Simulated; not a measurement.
# P3N: what a guessed cell relaxes into, part 2 of 2

Aim: relax a trial structure of P3N and see where it ends.

DFT PBE, scalar-relativistic, plane waves, PAW. Earlier steps stand in the parts before.

### 6 Relaxation on the finer mesh

The end of the coarse run is made exact in the group found at a tolerance of 0.06 Å and reduced to its primitive cell.

input.yaml

```yaml
crystal:
  lattice:
    - [3.6867054983, 0.0, 0.0]
    - [0.0, 3.6867054983, 0.0]
    - [0.0, 0.0, 3.6867054983]
  atoms:
    - { symbol: P, position: [0.0, 0.5, 0.5] }
    - { symbol: P, position: [0.5, 0.0, 0.5] }
    - { symbol: P, position: [0.5, 0.5, 0.0] }
    - { symbol: "N", position: [0.0, 0.0, 0.0] }
basis:
  ecutwfc: 420
kpoints:
  mp_grid: { grid: [12, 12, 12] }
hamiltonian:
  xc: pbe
scf:
  occupations: { method: gaussian, width: 0.1 }
output:
  forces: true
  stress: true
  eigenvalues: true
  write_density: true
  write_potential: true
  elf: true
  volumetric_format: npy
relax:
  adjacent_minimum: "off"
  f_tol: 0.01
  max_steps: 80
  cell: { stress_tol: 0.05 }
```

The run is started by

```console
dft run input.yaml --threads 1 --pin off --max-ram 2048MiB --backend cpu --events-out ev --progress --plain --runs-dir out
```

Output:

```text
Warning: RAYON_NUM_THREADS=1 ignored (pool sized by the plan → 1); use --threads N
Engine: dft, aarch64-unknown-linux-gnu
Pseudopotentials: kind: paw
Pseudopotential: P, paw, valence charge 5, recommended cutoff 420 eV (normal), P.paw
Pseudopotential: N, paw, valence charge 5, recommended cutoff 420 eV (normal), N.paw
Functional definition: PBE
  parameter kappa = 0.804
  parameter beta = 0.06672455060314922
  exchange = pbe_x(kappa = kappa, mu = beta*pi^2/3)
  correlation = pbe_c(beta = beta)
Crystal: 4 atoms, lattice volume = 50.109 Å³
Basis set: ecut = 420 eV, 949 PW (Γ), exchange–correlation on 50×50×50 points (8 copies of the dense FFT grid, shifted against one another)
Bands: 14, of which v1, the nominal top of the filled ones, is band 10 counted from 1 (9 counted from 0)
Symmetry: 48 space group operations
Space group: Pm-3m (ITA 221), of the structure as read, at distance tolerance 3.7e-5 Å
k-points: 84 of 1728
Non-local potential: P, projectors of the file, l = 0: 2, l = 1: 2, l = 2: 2
Non-local potential: N, projectors of the file, l = 0: 2, l = 1: 2, l = 2: 1
PAW form: soft (Blöchl's): semilocal exchange-correlation on the pseudo side does not see the compensation charge
PAW one-centre angular grid: P, 110 points (default); XC on 64 Gauss nodes
PAW one-centre angular grid: N, 110 points (default); XC on 64 Gauss nodes
Initial density: superposition of atomic densities (neutral atoms: chi_scale 0, normalization atom), corrected by the library's trained network
Initial wavefunctions: pseudopotential atomic-orbital guess
Functional: x = pbe(κ = 0.804, μ = 0.2195149727645171), c = pbe(β = 0.06672455060314922)
SCF iter   1: F=—  HF=-2644.817462 eV  |F-HF|=—  |Δ(HF+E_count)|=         —  Δρ=5.99e-3  dr2=2.79e-2  ethr=1.77e-3  ⟨swp⟩=6.0  Hψ=7348  notcnv=0
preconditioner: auto → none  [metal: Δε(μ)=0.025 eV  Ē_g=8.491 eV  σ=0.100 eV  W_gap=0.14  n_scr=6 (ndim 8)  ℏωp=23.5 eV  f_vac=0.000  D(μ)=2.02/eV (n_scr^D=18)  sad-step TF]
SCF iter   2: F=—  HF=-2644.815020 eV  |F-HF|=—  |Δ(HF+E_count)|=   2.44e-3  Δρ=3.62e-3  dr2=1.05e-2  ethr=1.39e-4  ⟨swp⟩=1.1  Hψ=1860  notcnv=0
SCF iter   3: F=—  HF=-2644.813905 eV  |F-HF|=—  |Δ(HF+E_count)|=   1.12e-3  Δρ=6.20e-4  dr2=3.83e-4  ethr=5.27e-5  ⟨swp⟩=1.2  Hψ=1176  notcnv=0
SCF iter   4: F=—  HF=-2644.813855 eV  |F-HF|=—  |Δ(HF+E_count)|=   4.93e-5  Δρ=1.74e-4  dr2=3.71e-5  ethr=1.91e-6  ⟨swp⟩=2.0  Hψ=1413  notcnv=0
SCF iter   5: F=—  HF=-2644.813791 eV  |F-HF|=—  |Δ(HF+E_count)|=   6.44e-5  Δρ=1.92e-5  dr2=1.29e-7  ethr=1.86e-7  ⟨swp⟩=2.4  Hψ=1873  notcnv=0
SCF iter   6: F=-2644.813791 eV  HF=-2644.813791 eV  |F-HF|=1.82e-9  |Δ(HF+E_count)|=   6.34e-8  Δρ=3.32e-6  dr2=2.49e-9  ethr=5.00e-10  ⟨swp⟩=8.3  Hψ=7697  notcnv=0
SCF 1 converged in 6 iterations: F = -2644.813791 eV  dr2 = 2.49e-9
relax step   1: F+E_penalty+E_count = -2644.81379108 eV  Δ(F+E_penalty+E_count) = +0.000e0 eV  max|allowed force component| = 1.956e-30 eV/Å  Δτ_max = 0.0000 Å  P = -0.807 GPa  Ω = 50.109 Å³  (6 SCF iters, dr2 threshold 1.00e-7 eV, accepted)
Crystal: 4 atoms, lattice volume = 49.845 Å³
Initial density: handed on by an earlier stage of this run
Initial wavefunctions: those handed on with the density
iter 1 solved again at ethr=1.36e-7 eV; its pass at ethr=3.10e-3 eV (dr2=2.72e-5 eV) is discarded
SCF iter   1: F=—  HF=-2644.815016 eV  |F-HF|=—  |Δ(HF+E_count)|=         —  Δρ=1.91e-4  dr2=2.93e-5  ethr=1.36e-7  ⟨swp⟩=2.0  Hψ=8115  notcnv=0
preconditioner: auto → none  [metal: Δε(μ)=0.034 eV  Ē_g=8.519 eV  σ=0.100 eV  W_gap=0.19  n_scr=6 (ndim 8)  ℏωp=23.5 eV  f_vac=0.000  D(μ)=2.05/eV (n_scr^D=18)]
SCF iter   2: F=—  HF=-2644.814955 eV  |F-HF|=—  |Δ(HF+E_count)|=   6.15e-5  Δρ=6.62e-5  dr2=1.61e-6  ethr=1.36e-7  ⟨swp⟩=2.6  Hψ=2043  notcnv=0
iter 3 did not close the SCF: its close was put off for the readings that it lacked (scf_convergence_deferred on its scf_iter line)
SCF iter   3: F=-2644.814955 eV  HF=-2644.814955 eV  |F-HF|=3.01e-8  |Δ(HF+E_count)|=   9.86e-9  Δρ=2.17e-5  dr2=1.31e-7  ethr=8.07e-9  ⟨swp⟩=2.0  Hψ=2005  notcnv=0
iter 4 did not close the SCF: its close was put off for the readings that it lacked (scf_convergence_deferred on its scf_iter line)
SCF iter   4: F=-2644.814955 eV  HF=-2644.814955 eV  |F-HF|=5.46e-11  |Δ(HF+E_count)|=   3.75e-8  Δρ=9.83e-7  dr2=3.53e-10  ethr=6.57e-10  ⟨swp⟩=2.0  Hψ=1989  notcnv=0
iter 5 did not close the SCF: its close was put off for the readings that it lacked (scf_convergence_deferred on its scf_iter line)
SCF iter   5: F=-2644.814955 eV  HF=-2644.814955 eV  |F-HF|=4.55e-13  |Δ(HF+E_count)|=  3.09e-11  Δρ=1.05e-7  dr2=2.70e-12  ethr=1.77e-12  ⟨swp⟩=2.4  Hψ=2030  notcnv=0
SCF iter   6: F=-2644.814955 eV  HF=-2644.814955 eV  |F-HF|=0.00e0  |Δ(HF+E_count)|=  4.55e-13  Δρ=1.07e-8  dr2=4.66e-14  ethr=1.00e-12  ⟨swp⟩=3.8  Hψ=4625  notcnv=0
SCF 2 converged in 6 iterations: F = -2644.814955 eV  dr2 = 4.66e-14
relax step   2: F+E_penalty+E_count = -2644.81495468 eV  Δ(F+E_penalty+E_count) = -1.164e-3 eV  max|allowed force component| = 1.044e-30 eV/Å  Δτ_max = 0.0000 Å  P = -0.202 GPa  Ω = 49.845 Å³  energy of the carried Pulay correction = +3.289e-4 eV  (6 SCF iters, dr2 threshold 4.00e-7 eV, accepted)
Crystal: 4 atoms, lattice volume = 49.757 Å³
iter 1 solved again at ethr=1.52e-8 eV; its pass at ethr=3.10e-3 eV (dr2=3.04e-6 eV) is discarded
SCF iter   1: F=—  HF=-2644.815171 eV  |F-HF|=—  |Δ(HF+E_count)|=         —  Δρ=6.37e-5  dr2=3.28e-6  ethr=1.52e-8  ⟨swp⟩=2.0  Hψ=8095  notcnv=0
preconditioner: auto → none  [metal: Δε(μ)=0.036 eV  Ē_g=8.530 eV  σ=0.100 eV  W_gap=0.20  n_scr=6 (ndim 8)  ℏωp=23.5 eV  f_vac=0.000  D(μ)=2.05/eV (n_scr^D=18)]
SCF iter   2: F=—  HF=-2644.815119 eV  |F-HF|=—  |Δ(HF+E_count)|=   5.18e-5  Δρ=2.20e-5  dr2=1.78e-7  ethr=1.52e-8  ⟨swp⟩=2.6  Hψ=2046  notcnv=0
iter 3 did not close the SCF: its close was put off for the readings that it lacked (scf_convergence_deferred on its scf_iter line)
SCF iter   3: F=-2644.815119 eV  HF=-2644.815119 eV  |F-HF|=3.12e-9  |Δ(HF+E_count)|=   2.67e-9  Δρ=7.19e-6  dr2=1.44e-8  ethr=8.89e-10  ⟨swp⟩=2.0  Hψ=2005  notcnv=0
iter 4 did not close the SCF: its close was put off for the readings that it lacked (scf_convergence_deferred on its scf_iter line)
SCF iter   4: F=-2644.815119 eV  HF=-2644.815119 eV  |F-HF|=1.82e-11  |Δ(HF+E_count)|=   3.88e-9  Δρ=3.44e-7  dr2=5.11e-11  ethr=7.21e-11  ⟨swp⟩=2.0  Hψ=1987  notcnv=0
iter 5 did not close the SCF: its close was put off for the readings that it lacked (scf_convergence_deferred on its scf_iter line)
SCF iter   5: F=-2644.815119 eV  HF=-2644.815119 eV  |F-HF|=0.00e0  |Δ(HF+E_count)|=  7.28e-12  Δρ=5.14e-8  dr2=1.05e-12  ethr=1.00e-12  ⟨swp⟩=1.0  Hψ=1176  notcnv=0
SCF iter   6: F=-2644.815119 eV  HF=-2644.815119 eV  |F-HF|=4.55e-13  |Δ(HF+E_count)|=  4.55e-13  Δρ=7.02e-9  dr2=1.16e-14  ethr=1.00e-12  ⟨swp⟩=3.3  Hψ=4424  notcnv=0
SCF 3 converged in 6 iterations: F = -2644.815119 eV  dr2 = 1.16e-14
relax step   3: F+E_penalty+E_count = -2644.81511870 eV  Δ(F+E_penalty+E_count) = -1.640e-4 eV  max|allowed force component| = 6.574e-31 eV/Å  Δτ_max = 0.0000 Å  P = +0.002 GPa  Ω = 49.757 Å³  energy of the carried Pulay correction = +4.382e-4 eV  (6 SCF iters, dr2 threshold 1.02e-7 eV, accepted)
Initial wavefunctions: pseudopotential atomic-orbital guess (no wavefunctions were taken with the density)
iter 1 solved again at ethr=7.53e-7 eV; its pass at ethr=3.10e-3 eV (dr2=1.51e-4 eV) is discarded
SCF iter   1: F=—  HF=-2644.814736 eV  |F-HF|=—  |Δ(HF+E_count)|=         —  Δρ=2.41e-5  dr2=8.18e-8  ethr=7.53e-7  ⟨swp⟩=2.7  Hψ=10296  notcnv=0
eigensolver tolerance schedule: the retry pair's looser diagonalisation over-reported the residual by 1841.40 of it (diagonalisation noise at 0.81 of the residual, at the tolerance the schedule requests for it); recorded, not acted on — ethr = c·dr2/N_el stays at c = 1.0e-1
SCF iter   2: F=—  HF=-2644.814685 eV  |F-HF|=—  |Δ(HF+E_count)|=   5.13e-5  Δρ=1.12e-5  dr2=1.00e-8  ethr=4.09e-10  ⟨swp⟩=2.3  Hψ=2078  notcnv=0
SCF iter   3: F=—  HF=-2644.814685 eV  |F-HF|=—  |Δ(HF+E_count)|=   2.81e-8  Δρ=1.62e-6  dr2=4.63e-10  ethr=5.00e-11  ⟨swp⟩=2.0  Hψ=1997  notcnv=0
iter 4 did not close the SCF: its close was put off for the readings that it lacked (scf_convergence_deferred on its scf_iter line)
SCF iter   4: F=-2644.814685 eV  HF=-2644.814685 eV  |F-HF|=5.78e-11  |Δ(HF+E_count)|=  5.68e-10  Δρ=4.78e-7  dr2=3.47e-11  ethr=2.31e-12  ⟨swp⟩=2.3  Hψ=1947  notcnv=0
iter 5 did not close the SCF: its close was put off for the readings that it lacked (scf_convergence_deferred on its scf_iter line)
SCF iter   5: F=-2644.814685 eV  HF=-2644.814685 eV  |F-HF|=4.55e-13  |Δ(HF+E_count)|=  6.68e-11  Δρ=6.89e-8  dr2=1.71e-12  ethr=1.00e-12  ⟨swp⟩=1.0  Hψ=1176  notcnv=0
SCF iter   6: F=-2644.814685 eV  HF=-2644.814685 eV  |F-HF|=1.36e-12  |Δ(HF+E_count)|=  4.55e-13  Δρ=1.61e-8  dr2=1.01e-13  ethr=1.00e-12  ⟨swp⟩=3.8  Hψ=4568  notcnv=0
SCF 4 converged in 6 iterations: F = -2644.814685 eV  dr2 = 1.01e-13
relax step   4: F+E_penalty+E_count = -2644.81468508 eV  Δ(F+E_penalty+E_count) = +4.336e-4 eV  max|allowed force component| = 7.026e-31 eV/Å  Δτ_max = 0.0000 Å  P = -0.013 GPa  Ω = 49.757 Å³  stress off target by 1.30e-2 GPa  SCF on the basis re-selected at this cell (its energy is not comparable with the rows above)  (6 SCF iters)
basis re-selected at this cell: Δ(F+E_penalty+E_count) = +4.336e-4 eV, ΔP = -0.015 GPa vs the last step (what re-selecting the basis moved, of the pressure what is left beyond the Pulay correction that the steps carried, after the strain that the cell walked since its last selection, with what the two solves' SCF thresholds leave and, on support functions, any second-order correction that the steps lacked; it is no measure of the basis error at this ecutwfc). This SCF's stress stands 1.30e-2 GPa from its target on what of the cell is left free (relax.cell.stress_tol is 5.00e-2 GPa) and its largest allowed force component is 7.03e-31 eV/Å (relax.f_tol is 1.00e-2 eV/Å): within both
SCF converged after 6 iterations
Free energy (F): -2644.814685 eV
Harris-Foulkes:  -2644.814685 eV  (|F-HF|=1.36e-12)
Internal energy: -2644.804444 eV  (E = F + TS)
E sigma→0 (E₀):  -2644.809565 eV
Entropy (-TS):   -0.010241 eV (-2.560 meV/atom)
Fermi energy:    11.099370 eV
--- Per-component energies (eV) ---
  E_band       = 86.245740
  E_kinetic    = 330.660992
  E_local      = -204.399399  (includes V_loc(G=0)·N_el)
  E_nonlocal   = 147.729996
  E_hartree    = 53.660832
  E_xc         = -241.930430
  E_vxc        = -255.692345  (∫ρ·V_xc dr)
  E_paw        = -1833.036051  (= ΣΔE_a)
  E_vpaw       = -39.375258  (= ΣTr[D̂ρ^β])
  E_aug_tail   = 0.000086  (compensation charges beyond the density's cutoff)
  E_ewald      = -897.490471
  E_smearing   = -0.010241  (= −TS)
  E_closure    = -0.000000  (closes the sum)
  Σ components = -2644.814685   (vs F -2644.814685, Δ=0.00e0)
--- Forces (eV/Å), atoms counted from 1 ---
  atom   1  P      0.00000000    -0.00000000    -0.00000000
  atom   2  P      0.00000000     0.00000000     0.00000000
  atom   3  P      0.00000000     0.00000000     0.00000000
  atom   4  N     -0.00000000    -0.00000000    -0.00000000
  max |Σ_I F_I| component: 2.24e-30 eV/Å
--- Stress (GPa, compression-positive) ---
       -0.013003      -0.000000       0.000000
       -0.000000      -0.013003      -0.000000
        0.000000      -0.000000      -0.013003
  P = ⅓ Tr σ = -0.0130 GPa (-0.130 kbar)
--- Band table (eV; the first three rows and the last of 84) ---
  k-point 0: bands = ["-6.2579", "-0.2608", "4.0038", "4.0038", "4.3984", "4.3984", "4.3984", "10.6698", "10.6698", "10.6698", "12.7812", "12.7812", "12.7812", "14.4919"]
  k-point 1: bands = ["-6.1910", "-0.3572", "2.9962", "4.0494", "4.4646", "4.4646", "5.6018", "10.4139", "10.5451", "10.5451", "12.4716", "12.5659", "12.5659", "14.8060"]
  k-point 2: bands = ["-5.9911", "-0.7039", "2.1461", "4.1809", "4.6630", "4.6630", "7.0842", "9.8410", "10.0897", "10.0897", "11.7525", "12.2780", "12.2780", "15.5441"]
  k-point 83: bands = ["-2.4618", "0.6748", "0.6748", "0.6748", "2.0175", "3.3115", "3.3115", "3.3115", "12.9352", "12.9352", "12.9352", "17.1965", "17.1965", "17.7417"]
--- Relaxed structure (3 steps of the walk, 3 accepted, 1 SCFs on fresh bases) ---
  F+E_penalty+E_count = -2644.81468508 eV   max|allowed force component| = 7.026e-31 eV/Å   (the final SCF, on the basis selected at the relaxed cell)
  cell:  # Å, volume = 49.7571 Å³
    - [3.6780551195505566, -1.2839532962581571e-33, -1.2839532962581572e-34]
    - [-1.4123486258839729e-33, 3.6780551195505566, 0.0]
    - [-1.2839532962581572e-34, 0.0, 3.6780551195505566]
  atoms:
    - { symbol: P, position: [3.3160070025051603e-37, 0.5, 0.5] }
    - { symbol: P, position: [0.5, 5.7731717737991426e-49, 0.5] }
    - { symbol: P, position: [0.5, 0.5, -2.7796752984958835e-49] }
    - { symbol: N, position: [-1.1053356674413406e-37, -6.959747999593852e-50, 1.3604131292354514e-37] }
```

It took 17 s on 1 thread of Arm Neoverse V1, shared host; peak memory 0.34 GiB.

The steps of the relaxation:

```csv
step,E - E(step 1) (eV/cell),largest force component (eV/Å),pressure (GPa),volume (Å³)
1,0.0000,0.0000,-0.81,50.11
2,-0.0012,0.0000,-0.20,49.84
3,-0.0013,0.0000,0.00,49.76
4,-0.0009,0.0000,-0.01,49.76
```

Step 1 is the start. Step 4 repeats the geometry before it on a plane-wave basis chosen anew for that cell, so its energy need not be comparable with the rows above.

|  | before | after | change |
| --- | --- | --- | --- |
| a (Å) | 3.687 | 3.678 | -0.2 % |
| b (Å) | 3.687 | 3.678 | -0.2 % |
| c (Å) | 3.687 | 3.678 | -0.2 % |
| volume (Å³/atom) | 12.53 | 12.44 | -0.7 % |
| shortest distance (Å) | 2.607 | 2.601 | -0.2 % |
| space group (0.01 Å) | Pm-3m | Pm-3m | same |

Forces and stress were held to the start's 48 operations: a distortion of lower symmetry was not tested.

Density in a lattice plane of the grid's cell (edges 3.68 and 3.68 Å, at 0.000 of the third edge), which holds P and N.

Ten even steps from ' ' (0.06 e/Å³) to '@' (3.55 e/Å³):
```
@@@@%%++--....                      ....--++%%@@
%%##**==::..                          ..::==**##
====--::....                          ....::--==
::::....                                  ....::
....                ..........                ..
                ..................              
              ......................            
              ........      ........            
            ........          ........          
            ........          ........          
            ........          ........          
              ........      ........            
              ......................            
                ..................              
....                ..........                ..
::::....                                  ....::
====--::....                          ....::--==
%%##**==::..                          ..::==**##
@@@@%%++--....                      ....--++%%@@
@@@@%%**--::..                      ..::--**%%@@
```
Columns run along the first of these edges and rows up along the second, over one cell in 24 and 20 even steps from the bottom left corner. Atoms in the plane (fractional): P at (0.50, 0.50), N at (1.00, 0.00).

ELF in the same plane.

Values, 12 rows by 12 columns:
```
0.52 0.71 0.79 0.48 0.17 0.13 0.14 0.13 0.17 0.48 0.79 0.71
0.81 0.79 0.63 0.29 0.21 0.32 0.37 0.32 0.21 0.29 0.63 0.79
0.58 0.48 0.29 0.26 0.46 0.65 0.70 0.65 0.46 0.26 0.29 0.48
0.19 0.17 0.21 0.46 0.70 0.69 0.61 0.69 0.70 0.46 0.21 0.17
0.09 0.13 0.32 0.65 0.69 0.20 0.04 0.20 0.69 0.65 0.32 0.13
0.10 0.14 0.37 0.70 0.61 0.04 0.02 0.04 0.61 0.70 0.37 0.14
0.09 0.13 0.32 0.65 0.69 0.20 0.04 0.20 0.69 0.65 0.32 0.13
0.19 0.17 0.21 0.46 0.70 0.69 0.61 0.69 0.70 0.46 0.21 0.17
0.58 0.48 0.29 0.26 0.46 0.65 0.70 0.65 0.46 0.26 0.29 0.48
0.81 0.79 0.63 0.29 0.21 0.32 0.37 0.32 0.21 0.29 0.63 0.79
0.52 0.71 0.79 0.48 0.17 0.13 0.14 0.13 0.17 0.48 0.79 0.71
0.08 0.52 0.81 0.58 0.19 0.09 0.10 0.09 0.19 0.58 0.81 0.52
```
Columns run along the first of these edges and rows up along the second, over one cell in 12 and 12 even steps from the bottom left corner. Atoms in the plane (fractional): P at (0.50, 0.50), N at (1.00, 0.00).

Both are smooth fields of the valence electrons: close to the nuclei they are not physical.

The highest ELF values outside the cores: 0.82 in the shell around N, 0.6 Å from N; 0.81 in the shell around P, 0.8 Å from P.

### 7 Variant: dispersion d4

Changes to input.yaml since step 6:

```diff
@@ -16,2 +16,3 @@
   xc: pbe
+  dispersion: d4
 scf:
@@ -20,8 +21,4 @@
   forces: true
+  eigenvalues: true
   stress: true
-  eigenvalues: true
-  write_density: true
-  write_potential: true
-  elf: true
-  volumetric_format: npy
 relax:
```

The run is started by

```console
dft run input.yaml --threads 1 --pin off --max-ram 2048MiB --backend cpu --events-out ev --progress --plain --runs-dir out
```

Output, shortened:

```text
Warning: RAYON_NUM_THREADS=1 ignored (pool sized by the plan → 1); use --threads N
[...]
Pseudopotentials: kind: paw
Pseudopotential: P, paw, valence charge 5, recommended cutoff 420 eV (normal), P.paw
Pseudopotential: N, paw, valence charge 5, recommended cutoff 420 eV (normal), N.paw
Functional definition: PBE
[...]
Crystal: 4 atoms, lattice volume = 50.109 Å³
Basis set: ecut = 420 eV, 949 PW (Γ), exchange–correlation on 50×50×50 points (8 copies of the dense FFT grid, shifted against one another)
[...]
WARN: dispersion: an atom stands within reach of a switch of its C6 between two reference coordination numbers of its element: through that C6 alone, e_disp changes by 0.025 eV or more while the distances to its neighbours run over a stretch of 0.05 Å that contains this geometry (sites [...]
  cell:  # Å, volume = 47.7857 Å³
    - [3.6288235051627704, -8.159121962315508e-33, 1.966053484895303e-34]
    - [-8.223319627128416e-33, 3.6288235051627704, 1.9901276092001435e-33]
    - [1.966053484895303e-34, 1.9901276092001435e-33, 3.6288235051627704]
  atoms:
    - { symbol: P, position: [5.237590547550611e-36, 0.49999999999999994, 0.49999999999999994] }
    - { symbol: P, position: [0.49999999999999994, -2.0406196939311078e-37, 0.49999999999999994] }
    - { symbol: P, position: [0.49999999999999994, 0.49999999999999994, -2.7208262584584917e-37] }
    - { symbol: N, position: [-7.550292867254744e-36, -2.0406196937787853e-37, 2.7208262584650257e-37] }
```

Run time: 39 s. Hardware: 1 thread of Arm Neoverse V1, shared host; peak memory 0.34 GiB.

| run | ending | energy change | pressure (GPa) | gap (eV) | force (eV/Å) | cycles | time |
| --- | --- | --- | --- | --- | --- | --- | --- |
| step 6 | converged | 0 | 0.0 | 0.00 | 0.00 | - | 17 s |
| variant | converged | -435.1 meV/atom (offset of the dispersion model) | 0.0 | 0.00 | 0.00 | - | 39 s |

Changing the dispersion term moves the energy by -435.1 meV/atom, and the final volume goes from 49.76 to 47.79 Å³. The dispersion term adds attraction between atoms.

### 8 Outcome

What follows sums up all 2 parts. Changes of volume or cell count from the first structure of part 1.

| quantity | value |
| --- | --- |
| symmetry at the end (tolerance 0.05 Å) | space group Pm-3m (No. 221) |
| conventional cell | a = 3.678 Å, b = 3.678 Å, c = 3.678 Å, α = 90.00°, β = 90.00°, γ = 90.00° |
| volume | 12.44 Å³/atom |
| energy over the elements (uncorrected; H, N, O, F and Cl as molecules), black P | +1.56 eV/atom |
| gap on the mesh | none (metal) |

What this shows: The space group Pm-3m (No. 221) is kept, and the volume per atom shrinks by 42.9 % from the first guess. The formation energy is positive, so the separate elements lie lower. No finished test with a distortion of lower symmetry is shown, so the end may be a saddle point. Some metallic runs here have no spin polarisation while others do, so their energies compare only roughly. Other magnetic orders were not searched.
